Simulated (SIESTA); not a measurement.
# LuSi3 under changes of volume

One of the cells (17.285 Å³/atom); the others are scaled copies at fixed shape and fractional positions:

```
Lu Si
1.0
     4.10434    0.00000    0.00000
     0.00000    4.10434    0.00000
     0.00000    0.00000    4.10434
Lu Si
1 3
Direct
  0.00000 0.00000 0.00000
  0.50000 0.50000 0.00000
  0.50000 0.00000 0.50000
  0.00000 0.50000 0.50000
```

The cell comes from a database or a generator and needn't be the stable form of this composition.

* Program: SIESTA 5.4.2
* Functional: PBE
* Potentials or basis: PseudoDojo 0.4 standard (PBE files)
* Basis: DZP (energy shift 0.003 Ry; two zetas on semicore shells)
* Grid cutoff: 500 Ry
* Energy shift: 0.003 Ry
* k mesh: 7 × 7 × 7
* Occupations: fermi-dirac, width 0.05 eV
* Spin: no spin polarisation

```tsv
volume (Å³/atom)	energy over the lowest point (meV/atom)	pressure (GPa)
15.929	?	?
16.268	5.11	3.5
16.607	0.00	1.4
17.285	1.22	-1.9
17.624	7.08	-3.5
17.963	15.92	-4.7
```

Problem. What does the run at 15.929 Å³/atom give?

Solution. Energy over the lowest point 14.64 meV/atom; pressure 5.8 GPa.

Worked out: A Birch-Murnaghan fit of order 3 (a polynomial in V^(-2/3)) to the other rows has its minimum at 16.88 Å³/atom with B0 = V·E''(V) = 87 GPa and B' = 3.1. It gives 14.53 meV/atom at 15.929 Å³/atom, against the run's 14.64, and -dE/dV = 5.5 GPa, against 5.8.

Energies are extrapolated to zero smearing.

Caveats: the basis of atomic orbitals isn't converged, which shifts pressures, moduli and gaps.

Time and hardware: 6 timed runs behind this (PBE single point; inputs of 4 atoms) took 2.3 to 2.9 min of wall time each (median 2.4 min), on one thread of Arm Neoverse V1. Launch command of the longest: `siesta < LuSi3.fdf > LuSi3.out 2>&1`. The hosts were shared with other jobs, which can slow a run.
